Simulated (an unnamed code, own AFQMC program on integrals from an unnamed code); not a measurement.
**CH3Ge (doublet): AFQMC on the coupled-cluster ladder at distance Ge1–C2 = 2.659 Å, cc-pVDZ**

How near does AFQMC come to the top of the ladder for CH3Ge (doublet)?

Program: unnamed code, Gaussian basis, and an in-house AFQMC program on its integrals; all values are calculated. Level of theory: cc-pVDZ, frozen cores. These are calculated values, not measurements.

To be run: PBE (unrestricted); r2SCAN (unrestricted); PBE0 (unrestricted); B3LYP (unrestricted); wB97M-V (unrestricted); B2PLYP (unrestricted); CCSD(T) on ROHF; Phaseless AFQMC, CISD trial on ROHF; Phaseless AFQMC, single-determinant trial on ROHF; CCSD(T) on UHF; Phaseless AFQMC, CISD trial on UHF; Phaseless AFQMC, single-determinant trial on UHF.

### Step 1. The geometry

The geometry derives from a PBE0/def2-TZVP stationary point (not a proven minimum). One bond is set to the value named and the two fragments are kept rigid. No spin-orbit coupling is included. The filled d shell of Ge may be among the frozen orbitals whatever the setting's name suggests; the logs give the count.

5 atoms, charge 0, spin multiplicity 2.

Atoms are counted from 1 here; the program's logs count them from 0.

Bond lengths: Ge1–H3 1.585 Å, C2–H4 1.090 Å, C2–H5 1.087 Å. Angles: H4–C2–H5 113.6°.

Geometry (Å):

```xyz
5
charge 0, multiplicity 2
Ge   -0.0148    0.0384    0.4340
C     0.0716   -0.0952   -2.2202
H     0.3468   -1.4664    0.7760
H    -0.3798   -0.9364   -2.7461
H     0.2466    0.7717   -2.8530
```

### Step 2. PBE (unrestricted)

Contents of in.yaml:

```yaml
crystal:
  periodic: [false, false, false]
  atoms:
    - {symbol: Ge, position_ang: [-0.014803, 0.038371, 0.434027]}
    - {symbol: C, position_ang: [0.071603, -0.095189, -2.220211]}
    - {symbol: H, position_ang: [0.346787, -1.466367, 0.776033]}
    - {symbol: H, position_ang: [-0.379757, -0.936384, -2.746116]}
    - {symbol: H, position_ang: [0.246580, 0.771730, -2.853037]}
basis:
  gaussian: {orbitals: cc-pVDZ}
magnetization: {spin_polarized: true, initial_magnetization: 1}
hamiltonian: {xc: {name: PBE}}
output: {orbitals: {seedname: orbitals}}
```

Launch:

```bash
$ dft run in.yaml --threads 1 --pin off --events-out ev --progress --plain --max-ram 1382MiB
```

What it wrote:

```text
Functional definition: PBE
  name "PBE"
  cite "Perdew, Burke & Ernzerhof, Phys. Rev. Lett. 77, 3865 (1996) doi:10.1103/PhysRevLett.77.3865"
  parent pbe
  parameter kappa = 0.804
  parameter beta = 0.06672455060314922
  exchange = pbe_x(kappa = kappa, mu = beta*pi^2/3)
  correlation = pbe_c(beta = beta)
729 factors; their error is unknown
mean field evaluation 1: about -57570.6518 eV, gradient 5.0e1 eV
mean field evaluation 2: about -57437.3917 eV, gradient 8.4e1 eV
mean field evaluation 4: about -57580.4177 eV, gradient 2.7e1 eV
mean field evaluation 8: about -57588.6264 eV, gradient 1.3e0 eV
mean field evaluation 16: about -57588.6318 eV, gradient 1.2e-3 eV
mean field evaluation 32: about -57585.3529 eV, gradient 5.1e0 eV
mean field -57588.63180631 eV, -2116.3431839053 hartree, gradient 2.6e-5 eV, S^2 0.768525; 5 other end points of the search recorded, 0 dependent functions left out
reference -57588.63183680 eV, -2116.3431850256 hartree; 21, 20 occupied and 35, 36 virtual orbitals, 729 factors
Total energy: -57588.63183680 eV, -2116.3431850256 hartree
```

Run time: 4.2 s. Hardware: 1 thread of Intel Xeon Platinum 8259CL at 2.50GHz (Skylake/Cascade Lake), shared host.

From the report: ⟨S²⟩ of the determinant 0.769 (pure doublet: 0.75).

### Step 3. r2SCAN (unrestricted)

Changes to in.yaml since step 2:

```diff
@@ -11,3 +11,2 @@
 magnetization: {spin_polarized: true, initial_magnetization: 1}
-hamiltonian: {xc: {name: PBE}}
-output: {orbitals: {seedname: orbitals}}
+hamiltonian: {xc: {name: r2SCAN}}
```

Same command.

What it wrote, cut to the lines that bear on the results:

```text
Functional definition: r2SCAN
  name "r2SCAN"
  cite "Furness, Kaplan, Ning, Perdew & Sun, J. Phys. Chem. Lett. 11, 8208 (2020) doi:10.1021/acs.jpclett.0c02405"
  cite "Furness, Kaplan, Ning, Perdew & Sun, J. Phys. Chem. Lett. 11, 9248 (2020) doi:10.1021/acs.jpclett.0c03077"
  parent r2scan
[...]
729 factors; their error is unknown
[...]
mean field -57597.66277434 eV, -2116.6750658588 hartree, gradient 2.9e-5 eV, S^2 0.818381; 5 other end points of the search recorded, 0 dependent functions left out
reference -57597.66278419 eV, -2116.6750662211 hartree; 21, 20 occupied and 35, 36 virtual orbitals, 729 factors
Total energy: -57597.66278419 eV, -2116.6750662211 hartree
```

It took 9.5 s on 1 thread of Intel Xeon Platinum 8259CL at 2.50GHz (Skylake/Cascade Lake), shared host.

From the report: ⟨S²⟩ of the determinant 0.818 (pure doublet: 0.75).

### Step 4. PBE0 (unrestricted)

Changes to in.yaml since step 3:

```diff
@@ -11,2 +11,3 @@
 magnetization: {spin_polarized: true, initial_magnetization: 1}
-hamiltonian: {xc: {name: r2SCAN}}
+hamiltonian: {xc: {name: PBE0}}
+output: {orbitals: {seedname: orbitals}}
```

Launched as before.

What it wrote, cut to the lines that bear on the results:

```text
Functional definition: PBE0
  name "PBE0"
  cite "Adamo & Barone, J. Chem. Phys. 110, 6158 (1999) doi:10.1063/1.478522"
  cite "Perdew, Burke & Ernzerhof, Phys. Rev. Lett. 77, 3865 (1996) doi:10.1103/PhysRevLett.77.3865"
  parent pbe
[...]
590 factors; integrals over basis functions are off by at most 1.2e-3 eV
[...]
mean field -57590.10078336 eV, -2116.3971678161 hartree, gradient 4.8e-5 eV, S^2 0.793330; 4 other end points of the search recorded, 0 dependent functions left out
reference -57590.10080650 eV, -2116.3971686663 hartree; 21, 20 occupied and 35, 36 virtual orbitals, 590 factors
Total energy: -57590.10080650 eV, -2116.3971686663 hartree
```

Wall time 6.5 s (1 thread of Intel Xeon Platinum 8259CL at 2.50GHz (Skylake/Cascade Lake), shared host).

From the report: ⟨S²⟩ of the determinant 0.793 (pure doublet: 0.75).

### Step 5. B3LYP (unrestricted)

Changes to in.yaml since step 4:

```diff
@@ -11,3 +11,2 @@
 magnetization: {spin_polarized: true, initial_magnetization: 1}
-hamiltonian: {xc: {name: PBE0}}
-output: {orbitals: {seedname: orbitals}}
+hamiltonian: {xc: {name: B3LYP}}
```

Launched as before.

What it wrote, cut to the lines that bear on the results:

```text
Functional definition: B3LYP
  name "B3LYP"
  cite "Stephens, Devlin, Chabalowski & Frisch, J. Phys. Chem. 98, 11623 (1994) doi:10.1021/j100096a001"
  cite "Becke, Phys. Rev. A 38, 3098 (1988) doi:10.1103/PhysRevA.38.3098"
  cite "Lee, Yang & Parr, Phys. Rev. B 37, 785 (1988) doi:10.1103/PhysRevB.37.785"
  cite "Vosko, Wilk & Nusair, Can. J. Phys. 58, 1200 (1980) doi:10.1139/p80-159"
[...]
590 factors; integrals over basis functions are off by at most 1.2e-3 eV
[...]
mean field -57600.19549956 eV, -2116.7681417939 hartree, gradient 2.9e-5 eV, S^2 0.777699; 4 other end points of the search recorded, 0 dependent functions left out
reference -57600.19570803 eV, -2116.7681494550 hartree; 21, 20 occupied and 35, 36 virtual orbitals, 590 factors
Total energy: -57600.19570803 eV, -2116.7681494550 hartree
```

Wall time 6.5 s (1 thread of Intel Xeon Platinum 8259CL at 2.50GHz (Skylake/Cascade Lake), shared host).

From the report: ⟨S²⟩ of the determinant 0.778 (pure doublet: 0.75).

### Step 6. wB97M-V (unrestricted)

Changes to in.yaml since step 5:

```diff
@@ -11,2 +11,3 @@
 magnetization: {spin_polarized: true, initial_magnetization: 1}
-hamiltonian: {xc: {name: B3LYP}}
+hamiltonian: {xc: {name: wB97M-V}}
+output: {orbitals: {seedname: orbitals}}
```

Launched as before.

What it wrote, cut to the lines that bear on the results:

```text
Functional definition: wB97M-V
  name "wB97M-V"
  cite "Mardirossian & Head-Gordon, J. Chem. Phys. 144, 214110 (2016) doi:10.1063/1.4952647"
  cite "Becke, J. Chem. Phys. 107, 8554 (1997) doi:10.1063/1.475007"
  cite "Vydrov & Van Voorhis, J. Chem. Phys. 133, 244103 (2010) doi:10.1063/1.3521275"
  # Of w^i u^j: cxij and so on, Table III.
[...]
  gx(w, u) = 1 - cx + cx01*u + cx10*w
  gss(w, u) = css00 + css04*u^4 + css10*w + css20*w^2 + css43*w^4*u^3
  gos(w, u) = cos00 + cos10*w + (cos20 + cos21*u)*w^2 + (cos60 + cos61*u)*w^6
[...]
      + integral(e_c_pw_mod_opposite_spin*gos(b97_w_opposite, b97_u_opposite)) + vv10(b, c)
590 factors; integrals over basis functions are off by at most 1.2e-3 eV
181 factors; integrals over basis functions are off by at most 7.7e-6 eV
[...]
mean field -57594.60955190 eV, -2116.5628620038 hartree, gradient 4.2e-5 eV, S^2 0.786503; 4 other end points of the search recorded, 0 dependent functions left out
reference -57594.60958671 eV, -2116.5628632832 hartree; 21, 20 occupied and 35, 36 virtual orbitals, 590 factors
Total energy: -57594.60958671 eV, -2116.5628632832 hartree
```

Wall time 20 s (1 thread of Intel Xeon Platinum 8259CL at 2.50GHz (Skylake/Cascade Lake), shared host).

From the report: ⟨S²⟩ of the determinant 0.787 (pure doublet: 0.75).

### Step 7. B2PLYP (unrestricted)

Changes to in.yaml since step 6:

```diff
@@ -11,3 +11,3 @@
 magnetization: {spin_polarized: true, initial_magnetization: 1}
-hamiltonian: {xc: {name: wB97M-V}}
-output: {orbitals: {seedname: orbitals}}
+hamiltonian: {xc: {name: B2PLYP}}
+correlation: {electrons: outside_noble_gas}
```

Launched as before.

What it wrote, cut to the lines that bear on the results:

```text
Functional definition: B2PLYP
  name "B2PLYP"
  cite "Grimme, J. Chem. Phys. 124, 034108 (2006) doi:10.1063/1.2148954"
  cite "Becke, Phys. Rev. A 38, 3098 (1988) doi:10.1103/PhysRevA.38.3098"
  cite "Lee, Yang & Parr, Phys. Rev. B 37, 785 (1988) doi:10.1103/PhysRevB.37.785"
[...]
590 factors; integrals over basis functions are off by at most 1.2e-3 eV
[...]
mean field -57584.14475316 eV, -2116.1782877434 hartree, gradient 7.8e-6 eV, S^2 0.855070; 5 other end points of the search recorded, 0 dependent functions left out
15 core orbitals not correlated: weight in the atoms' cores, before any rotation towards them, 0.999 or more for the frozen orbitals, at most 0.000 for the correlated occupied ones
reference -57584.14488726 eV, -2116.1782926714 hartree; 6, 5 occupied and 35, 36 virtual orbitals, 590 factors
second order -6.74917213 eV of doubles, -0.00000000 eV of singles
Total energy: -57585.96716373 eV, -2116.2452600967 hartree
```

It took 9 s on 1 thread of Intel Xeon Platinum 8259CL at 2.50GHz (Skylake/Cascade Lake), shared host.

From the report: ⟨S²⟩ of the determinant 0.855 (pure doublet: 0.75).

### Step 8. CCSD(T) on ROHF

Changes to in.yaml since step 7:

```diff
@@ -10,4 +10,3 @@
   gaussian: {orbitals: cc-pVDZ}
-magnetization: {spin_polarized: true, initial_magnetization: 1}
-hamiltonian: {xc: {name: B2PLYP}}
-correlation: {electrons: outside_noble_gas}
+magnetization: {spin_polarized: false, initial_magnetization: 1}
+correlation: {method: ccsd_t, electrons: outside_noble_gas, hamiltonian_folder: ham}
```

The command is unchanged.

What it wrote, cut to the lines that bear on the results:

```text
Functional definition: HF
  name "HF"
  cite "Fock, Z. Phys. 61, 126 (1930) doi:10.1007/BF01340294"
  parent pbe
[...]
590 factors; integrals over basis functions are off by at most 1.2e-3 eV
[...]
mean field -57546.45345968 eV, -2114.7931582560 hartree, gradient 2.7e-6 eV, S^2 0.750000; 3 other end points of the search recorded, 0 dependent functions left out
[...]
determinant -57546.45345968 eV, -2114.7931582560 hartree, with singles and doubles -57553.10970199 eV, -2115.0377706491 hartree
determinant -57545.77255263 eV, -2114.7681353834 hartree, with singles and doubles -57552.74445048 eV, -2115.0243479037 hartree
determinant -57545.76771505 eV, -2114.7679576058 hartree, with singles and doubles -57552.83078670 eV, -2115.0275207014 hartree
determinant -57546.45345968 eV, -2114.7931582560 hartree, with singles and doubles -57553.11223474 eV, -2115.0378637261 hartree
determinant -57545.77255263 eV, -2114.7681353834 hartree, with singles and doubles -57552.92602319 eV, -2115.0310205779 hartree
determinant -57545.76771505 eV, -2114.7679576058 hartree, with singles and doubles -57552.96347468 eV, -2115.0323968946 hartree
[...]
unrestricted determinant -57546.85500433 eV, -2114.8079147499 hartree, S^2 1.2919
15 core orbitals not correlated: weight in the atoms' cores, before any rotation towards them, 1.000 or more for the frozen orbitals, at most 0.000 for the correlated occupied ones
reference -57546.45345968 eV, -2114.7931582560 hartree; 6, 5 occupied and 35, 36 virtual orbitals, 590 factors
second order -5.42726890 eV of doubles, -0.06740214 eV of singles
cycle   1  -6.65877519 eV  change   -1.2e-7 eV  update   3.8e-6
perturbative correction -0.22018885 eV, -0.0080917910 hartree
Total energy: -57553.33242372 eV, -2115.0459555217 hartree
```

Run time: 25 s. Hardware: 1 thread of Intel Xeon Platinum 8259CL at 2.50GHz (Skylake/Cascade Lake), shared host.

From the report: correlation -6.8790 eV; T1 0.035; largest double amplitude 0.11.

This run also writes the integrals to the folder ham.

### Step 9. Phaseless AFQMC, CISD trial on ROHF

It reads the integrals that the CCSD(T) run on this determinant wrote.

Launch:

```bash
$ afqmc ham --method phaseless --trial cisd --walkers 60 --populations 1 --least-time 40 --time-step 0.005 --steps-per-block 50 --equilibration-blocks 40 --max-blocks 300 --target-error 0.0008 --factor-cut 1e-05 --start spin_pure --seed 5239 --release-times 0.24,0.51,0.99,1.62,2.4 --release-step 0.03 --release-every 4 --taylor-order 6
```

What it wrote:

```text
orbitals 41  electrons 6 5  factors 318 of 590
reference energy -2114.79315826 Eh
CCSD correlation -0.24470528 Eh in 18 cycles, weight of the determinant in the CISD state 0.8344
energy of the start -2115.037863 Eh
 block  time / (1/Eh)  mean weight  energy / Eh
     1     0.250  1.0003  -2115.033710
     2     0.500  1.0006  -2115.034674
     3     0.750  0.9980  -2115.037190
     4     1.000  1.0002  -2115.040900
     5     1.250  0.9994  -2115.040730
     6     1.500  0.9993  -2115.040957
     7     1.750  0.9980  -2115.041462
     8     2.000  0.9997  -2115.039510
     9     2.250  1.0027  -2115.040523
    10     2.500  1.0006  -2115.042738
    11     2.750  0.9997  -2115.040128
    16     4.000  1.0011  -2115.045359
    21     5.250  0.9992  -2115.042914
    26     6.500  1.0001  -2115.049201
    31     7.750  1.0007  -2115.041142
    36     9.000  1.0004  -2115.058092
    41    10.250  0.9993  -2115.040096
    46    11.500  0.9981  -2115.049929
    51    12.750  1.0007  -2115.051855
    56    14.000  1.0003  -2115.037674
    61    15.250  0.9990  -2115.054909
    66    16.500  0.9979  -2115.049455
    71    17.750  1.0009  -2115.047185
    76    19.000  1.0010  -2115.053080
    81    20.250  1.0005  -2115.043114
    86    21.500  0.9983  -2115.038643
    91    22.750  1.0001  -2115.044772
    96    24.000  0.9993  -2115.042801
   101    25.250  1.0016  -2115.044782
   106    26.500  1.0005  -2115.050537
   111    27.750  0.9997  -2115.054158
   116    29.000  0.9986  -2115.047140
   121    30.250  0.9997  -2115.051076
   126    31.500  0.9973  -2115.044396
   131    32.750  0.9999  -2115.049746
   136    34.000  1.0022  -2115.047547
   141    35.250  0.9989  -2115.041216
   146    36.500  0.9981  -2115.042519
   151    37.750  0.9999  -2115.050424
   156    39.000  1.0002  -2115.036043
   161    40.250  1.0008  -2115.064483
   166    41.500  1.0028  -2115.040891
   171    42.750  1.0018  -2115.056859
   176    44.000  1.0010  -2115.038879
   181    45.250  1.0021  -2115.044069
   186    46.500  0.9993  -2115.039068
   191    47.750  0.9990  -2115.058053
   196    49.000  1.0010  -2115.049974
blocks merged  error / Eh  count
     1  0.000449  160
     2  0.000577  80
     4  0.000684  40
     8  0.000682  20
    16  0.000639  10
released: time / (1/Eh)  energy / Eh  error  mean overlap
  0.24  -2115.046523  0.000814  1.0068
  0.51  -2115.046616  0.000717  1.0137
  0.99  -2115.046980  0.000870  1.0116
  1.62  -2115.048363  0.001129  1.0293
  2.40  -2115.047014  0.001159  1.1086
energy -2115.047366 +/- 0.000684 Eh
```

Energy -57553.3708 ± 0.0186 eV. Caveats: constraint bias not in the error.

### Step 10. Phaseless AFQMC, single-determinant trial on ROHF

It reads the integrals that the CCSD(T) run on this determinant wrote.

Launch:

```bash
$ afqmc ham --method phaseless --trial hf --walkers 120 --populations 1 --least-time 40 --time-step 0.005 --steps-per-block 20 --equilibration-blocks 160 --max-blocks 600 --target-error 0.0024000000000000002 --factor-cut 1e-05 --start spin_pure --seed 2866 --taylor-order 6
```

What it wrote:

```text
orbitals 41  electrons 6 5  factors 318 of 590
reference energy -2114.79315826 Eh
CCSD correlation -0.24470528 Eh in 18 cycles, weight of the determinant in the CISD state 0.8344
energy of the start -2114.793160 Eh
 block  time / (1/Eh)  mean weight  energy / Eh
     1     0.100  0.9997  -2114.836751
     2     0.200  1.0030  -2114.879344
     3     0.300  0.9990  -2114.890921
     4     0.400  1.0011  -2114.922492
     5     0.500  1.0006  -2114.953220
     6     0.600  1.0026  -2114.969654
     7     0.700  1.0033  -2114.997775
     8     0.800  1.0001  -2114.996604
     9     0.900  1.0018  -2114.998210
    10     1.000  1.0015  -2115.015567
    18     1.800  1.0004  -2115.026181
    35     3.500  0.9989  -2115.061001
    52     5.200  0.9989  -2115.035445
    69     6.900  0.9998  -2115.071265
    86     8.600  0.9982  -2115.074408
   103    10.300  1.0006  -2115.041486
   120    12.000  0.9997  -2115.034503
   137    13.700  0.9987  -2115.014826
   154    15.400  0.9994  -2115.014457
   171    17.100  1.0011  -2115.039601
   188    18.800  0.9971  -2115.025699
   205    20.500  1.0003  -2115.023678
   222    22.200  0.9997  -2115.052705
   239    23.900  0.9991  -2115.088071
   256    25.600  1.0031  -2115.026989
   273    27.300  1.0015  -2115.037608
   290    29.000  1.0017  -2115.117864
   307    30.700  0.9987  -2115.036413
   324    32.400  0.9991  -2115.042530
   341    34.100  0.9981  -2115.042622
   358    35.800  0.9990  -2115.046375
   375    37.500  1.0007  -2115.028239
   392    39.200  0.9974  -2115.039311
   409    40.900  1.0018  -2115.004459
   426    42.600  1.0005  -2115.046928
   443    44.300  0.9998  -2115.050587
   460    46.000  0.9998  -2115.042058
   477    47.700  1.0006  -2115.041032
   494    49.400  1.0007  -2115.033818
   511    51.100  0.9994  -2115.043594
   528    52.800  1.0001  -2115.061595
   545    54.500  0.9989  -2115.068046
   562    56.200  1.0007  -2115.055542
   579    57.900  1.0001  -2115.071988
   596    59.600  1.0006  -2115.067421
   613    61.300  1.0002  -2115.036605
   630    63.000  0.9983  -2115.035473
   647    64.700  1.0008  -2115.019098
   664    66.400  1.0011  -2115.043266
   681    68.100  0.9984  -2115.045817
   698    69.800  0.9984  -2115.051948
blocks merged  error / Eh  count
     1  0.000941  550
     2  0.001238  275
     4  0.001597  137
     8  0.002036  68
    16  0.002385  34
    32  0.002339  17
    64  0.002796  8
energy -2115.048961 +/- 0.002385 Eh
```

Energy -57553.4142 ± 0.0649 eV. Caveats: constraint bias not in the error.

### Step 11. CCSD(T) on UHF

Changes to in.yaml since step 8:

```diff
@@ -10,3 +10,3 @@
   gaussian: {orbitals: cc-pVDZ}
-magnetization: {spin_polarized: false, initial_magnetization: 1}
+magnetization: {spin_polarized: true, initial_magnetization: 1}
 correlation: {method: ccsd_t, electrons: outside_noble_gas, hamiltonian_folder: ham}
```

Launch:

```bash
$ dft run in.yaml --threads 1 --pin off --events-out ev --progress --plain --max-ram 1382MiB
```

What it wrote, cut to the lines that bear on the results:

```text
Functional definition: HF
  name "HF"
  cite "Fock, Z. Phys. 61, 126 (1930) doi:10.1007/BF01340294"
  parent pbe
[...]
590 factors; integrals over basis functions are off by at most 1.2e-3 eV
[...]
mean field -57546.85500433 eV, -2114.8079147499 hartree, gradient 1.8e-6 eV, S^2 1.291887; 12 other end points of the search recorded, 0 dependent functions left out
determinant -57546.85500433 eV, -2114.8079147499 hartree, with singles and doubles -57553.07991739 eV, -2115.0366760853 hartree
determinant -57546.33103000 eV, -2114.7886590482 hartree, with singles and doubles -57551.83964330 eV, -2114.9910968531 hartree
determinant -57546.13956992 eV, -2114.7816230201 hartree, with singles and doubles -57552.10198442 eV, -2115.0007377114 hartree
determinant -57545.84987148 eV, -2114.7709767989 hartree, with singles and doubles -57552.57272528 eV, -2115.0180371191 hartree
determinant -57545.75604886 eV, -2114.7675288811 hartree, with singles and doubles -57551.66516326 eV, -2114.9846848299 hartree
determinant -57546.85500433 eV, -2114.8079147499 hartree, with singles and doubles -57553.10648738 eV, -2115.0376525144 hartree
determinant -57545.84987148 eV, -2114.7709767989 hartree, with singles and doubles -57552.89482174 eV, -2115.0298739457 hartree
15 core orbitals not correlated: weight in the atoms' cores, before any rotation towards them, 1.000 or more for the frozen orbitals, at most 0.000 for the correlated occupied ones
reference -57546.85500433 eV, -2114.8079147499 hartree; 6, 5 occupied and 35, 36 virtual orbitals, 590 factors
second order -4.78555797 eV of doubles, -0.00000000 eV of singles
cycle   1  -6.25148530 eV  change   -2.3e-6 eV  update   3.6e-6
perturbative correction -0.20779394 eV, -0.0076362865 hartree
Total energy: -57553.31428358 eV, -2115.0452888839 hartree
```

Wall time 37 s (1 thread of Intel Xeon Platinum 8259CL at 2.50GHz (Skylake/Cascade Lake), shared host).

From the report: ⟨S²⟩ of the determinant 1.292 (pure doublet: 0.75); correlation -6.4593 eV; T1 0.078; largest double amplitude 0.11. The determinant is far from a pure spin state, so its energy mixes those of several spin states (harmless only where they are near-degenerate, as at dissociation).

This run also writes the integrals to the folder ham.

[end of part 1 of 2]
